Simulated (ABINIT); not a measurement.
# HfTeSe (P3m1) in ABINIT: reference runs

Aim: a first look at HfTeSe with PBEsol, on the cell as given.

All numbers are computed with ABINIT 10.8.3 (patched build); they aren't measurements. Logs are shortened: lines on timing, memory, paths and dates and some standing lists are left out, and cuts for length are marked. The log counts tension as positive stress, the text compression.

**1. The structure**

The structure is trigonal, space group P3m1 (No. 156). Conventional cell: a = 3.884 Å, b = 3.884 Å, c = 6.770 Å, α = 90.00°, β = 90.00°, γ = 120.00°. Around Hf (site symmetry 3m) lie 3 Se at 2.67 Å and 3 Te at 2.89 Å. Te (site symmetry 3m) has 3 Hf at 2.89 Å as nearest neighbours. Se (site symmetry 3m) is surrounded by 3 Hf at 2.67 Å.

The cell comes from a database or a generator and needn't be the stable form of this composition.

**2. Single point, PBEsol**

Contents of run.abi:

```
# Pseudopotentials
pp_dirpath "./"
pseudos "Hf.upf, Te.upf, Se.upf"

# Structure
acell 3.8840129109 3.884012911 6.76957965 Angstrom
rprim
     1.0000000000     0.0000000000     0.0000000000
    -0.5000000000     0.8660254038     0.0000000000
     0.0000000000     0.0000000000     1.0000000000
ntypat 3
znucl 72 52 34
natom 3
typat 1 2 3
xred
     0.0000000000     0.0000000000     0.9817656800
     0.6666666667     0.3333333333     0.2507150000
     0.3333333333     0.6666666667     0.7675193100

# Plane-wave basis
ecut 1170.089609 eV

# k points
kptopt 1
ngkpt 8 8 4
nshiftk 1
shiftk 0.0 0.0 0.0

# Exchange and correlation
ixc -116133

# Bands and occupations
nband 27
occopt 3
tsmear 0.05 eV

# SCF cycle
nstep 100
tolvrs 1.0e-10

# Output
iomode 3
prtwf 0
prtden 0
prteig 0
prtebands 0
enunit 2
```

Potentials or basis: PseudoDojo NC SR PBEsol v0.4.1 standard.

The run is started by

```bash
> abinit run.abi > log 2>&1
```

run.abo:

```text
.Version 10.8.3 of ABINIT
 Symmetries : space group P3 m 1 (#156); Bravais hP (primitive hexag.)
================================================================================
 Values of the parameters that define the memory need of the present run
     intxc =       0    ionmov =       0      iscf =       7    lmnmax =       8
     lnmax =       8     mgfft =      80  mpssoang =       4    mqgrid =    3777
     natom =       3  nloc_mem =       1    nspden =       1   nspinor =       1
    nsppol =       1      nsym =       6    n1xccc =    2501    ntypat =       3
    occopt =       3   xclevel =       2
       mpw =        8056          nfft =      162000          nkpt =          35
================================================================================
================================================================================

--------------------------------------------------------------------------------
------------- Echo of variables that govern the present computation ------------
--------------------------------------------------------------------------------
 -outvars: echo values of preprocessed input variables --------
            acell      7.3397206711E+00  7.3397206713E+00  1.2792651526E+01 Bohr
              amu      1.78490000E+02  1.27600000E+02  7.89600000E+01
             ecut      4.30000000E+01 Hartree
           enunit           2
              ixc     -116133
         kptrlatt        8    0    0      0    8    0      0    0    4
          kptrlen      5.11706061E+01
            natom           3
            nband          27
            ngfft          45      45      80
             nkpt          35
            nstep         100
             nsym           6
           ntypat           3
           occopt           3
           prtden           0
        prtebands           0
           prteig           0
            prtwf           0
            rprim      1.0000000000E+00  0.0000000000E+00  0.0000000000E+00
                      -5.0000000000E-01  8.6602540380E-01  0.0000000000E+00
                       0.0000000000E+00  0.0000000000E+00  1.0000000000E+00
          spgroup         156
           tolvrs      1.00000000E-10
           tsmear      1.83746611E-03 Hartree
            typat      1  2  3
           xangst      0.0000000000E+00  0.0000000000E+00  6.6461409684E+00
                       1.9420064554E+00  1.1212179499E+00  1.6972351619E+00
                      -3.3333248643E-11  2.2424358997E+00  5.1957831020E+00
            xcart      0.0000000000E+00  0.0000000000E+00  1.2559386224E+01
                       3.6698603355E+00  2.1187948527E+00  3.2073096273E+00
                      -6.2990710821E-11  4.2375897054E+00  9.8186070723E+00
             xred      0.0000000000E+00  0.0000000000E+00  9.8176568000E-01
                       6.6666666667E-01  3.3333333333E-01  2.5071500000E-01
                       3.3333333333E-01  6.6666666667E-01  7.6751931000E-01
[... 130 lines left out ...]
    1      0.00000000000000     0.00000000000000    -0.00192684086984
    2      0.00000000000000     0.00000000000000     0.00123170939592
    3     -0.00000000000000    -0.00000000000000     0.00069513147392
 frms,max,avg= 7.9673162E-04 1.9268409E-03   0.000E+00  0.000E+00  2.874E-07 h/b

 cartesian forces (eV/Angstrom) at end:
    1      0.00000000000000     0.00000000000000    -0.09908214129234
    2      0.00000000000000     0.00000000000000     0.06333704371139
    3     -0.00000000000000    -0.00000000000000     0.03574509758095
 frms,max,avg= 4.0969587E-02 9.9082141E-02   0.000E+00  0.000E+00  1.478E-05 e/A
 length scales=  7.339720671091  7.339720671280 12.792651526019 bohr
              =  3.884012910900  3.884012911000  6.769579650000 angstroms
 Fermi (or HOMO) energy (hartree) =   0.18630   Average Vxc (hartree)=  -0.36405
 Eigenvalues (hartree) for nkpt=  35  k points:
 kpt#   1, nband= 27, wtk=  0.00391, kpt=  0.0000  0.0000  0.0000 (reduced coord)
  -2.13196   -1.56723   -1.56723   -1.56682   -1.56682   -1.56663   -1.14932   -1.14932
  -1.14840   -1.14840   -1.14789   -0.97766   -0.97662   -0.97662   -0.31402   -0.23193
  -0.00587    0.07542    0.07542    0.15976    0.18964    0.18964    0.21673    0.21673
   0.22879    0.30358    0.33961
      occupation numbers for kpt#   1
   2.00000    2.00000    2.00000    2.00000    2.00000    2.00000    2.00000    2.00000
   2.00000    2.00000    2.00000    2.00000    2.00000    2.00000    2.00000    2.00000
   2.00000    2.00000    2.00000    2.00000    0.27968    0.27968    0.00000    0.00000
   0.00000    0.00000    0.00000
 prteigrs : prtvol=0 or 1, do not print more k-points.

 Fermi (or HOMO) energy (eV) =   5.06940   Average Vxc (eV)=  -9.90619
 Eigenvalues (   eV  ) for nkpt=  35  k points:
 kpt#   1, nband= 27, wtk=  0.00391, kpt=  0.0000  0.0000  0.0000 (reduced coord)
 -58.01367  -42.64663  -42.64663  -42.63529  -42.63529  -42.63013  -31.27466  -31.27466
 -31.24958  -31.24958  -31.23567  -26.60351  -26.57522  -26.57522   -8.54487   -6.31123
  -0.15982    2.05221    2.05221    4.34737    5.16023    5.16023    5.89750    5.89750
   6.22575    8.26085    9.24120
 prteigrs : prtvol=0 or 1, do not print more k-points.

--- !EnergyTerms
iteration_state     : {dtset: 1, }
comment             : Components of total free energy in Hartree
kinetic             :  1.49565983049005E+02
hartree             :  8.13390831996933E+01
xc                  : -6.24938133067262E+01
Ewald energy        : -1.48602748889441E+02
psp_core            :  6.48733662494924E+00
local_psp           : -2.29128394906169E+02
non_local_psp       : -7.94528643335540E+01
internal            : -2.82285418562242E+02
'-kT*entropy'       : -2.43205614084869E-04
total_energy        : -2.82285661767856E+02
total_energy_eV     : -7.68138417406749E+03
band_energy         : -3.73748623495614E+01
...

 Cartesian components of stress tensor (hartree/bohr^3)
  sigma(1 1)=  8.16319415E-05  sigma(3 2)=  0.00000000E+00
  sigma(2 2)=  8.16319405E-05  sigma(3 1)=  0.00000000E+00
  sigma(3 3)=  2.08472051E-05  sigma(2 1)=  1.62788705E-13

-Cartesian components of stress tensor (GPa)         [Pressure= -1.8056E+00 GPa]
- sigma(1 1)=  2.40169464E+00  sigma(3 2)=  0.00000000E+00
- sigma(2 2)=  2.40169461E+00  sigma(3 1)=  0.00000000E+00
- sigma(3 3)=  6.13345948E-01  sigma(2 1)=  4.78940904E-09

== END DATASET(S) ==============================================================
================================================================================

 -outvars: echo values of variables after computation  --------
            acell      7.3397206711E+00  7.3397206713E+00  1.2792651526E+01 Bohr
           etotal     -2.8228566177E+02
            fcart      5.8697497495E-28  7.9074370616E-28 -1.9268408698E-03
                       8.8046246242E-28  2.8240846650E-28  1.2317093959E-03
                      -1.4674374374E-27 -1.0731521727E-27  6.9513147392E-04
            rprim      1.0000000000E+00  0.0000000000E+00  0.0000000000E+00
                      -5.0000000000E-01  8.6602540380E-01  0.0000000000E+00
                       0.0000000000E+00  0.0000000000E+00  1.0000000000E+00
           strten      8.1631941473E-05  8.1631940516E-05  2.0847205055E-05
                       0.0000000000E+00  0.0000000000E+00  1.6278870452E-13
           xangst      0.0000000000E+00  0.0000000000E+00  6.6461409684E+00
                       1.9420064554E+00  1.1212179499E+00  1.6972351619E+00
                      -3.3333248643E-11  2.2424358997E+00  5.1957831020E+00
             xred      0.0000000000E+00  0.0000000000E+00  9.8176568000E-01
                       6.6666666667E-01  3.3333333333E-01  2.5071500000E-01
                       3.3333333333E-01  6.6666666667E-01  7.6751931000E-01
 Calculation completed.
```

Wall time 6.1 min (1 thread of Arm Neoverse V2, shared host); peak memory 0.21 GiB.

What came out:

```yaml
Free_energy: -7681.3842 eV
Pressure: -1.8 GPa
Largest_force: 0.099 eV/Å
Band_gap_on_the_k_mesh: none (metal or under the smearing width)
Valence_electrons_inside_the_program's_atomic_spheres: Hf 8.34; Te 11.96; Se 13.27
```

Forces in eV/Å, atoms in the order of the input:
```
Hf   0.000  0.000 -0.099
Te   0.000  0.000  0.063
Se   0.000  0.000  0.036
```

Levels at points of the mesh, in eV from the Fermi level:
| k point | band 19 | band 20 | band 21 | band 22 | band 23 | band 24 | band 25 | band 26 |
| --- | --- | --- | --- | --- | --- | --- | --- | --- |
| (0.00, 0.00, 0.00) | -3.02 | -0.72 | 0.09 | 0.09 | 0.83 | 0.83 | 1.16 | 3.19 |
| (0.50, 0.00, 0.00) | -3.08 | -2.94 | -2.39 | -1.38 | 0.13 | 2.40 | 2.41 | 3.72 |
| (0.00, 0.00, 0.50) | -3.00 | -2.45 | -0.01 | -0.01 | 0.81 | 0.81 | 1.47 | 4.24 |
| (0.50, 0.00, 0.50) | -3.01 | -2.91 | -1.63 | -1.23 | -0.02 | 2.40 | 2.42 | 3.68 |

Caveat: this functional lacks dispersion, which binds the layers, so the pressure and a relaxed spacing across them are unreliable. The run has no spin-orbit coupling, so splittings on Hf, Te are missing.
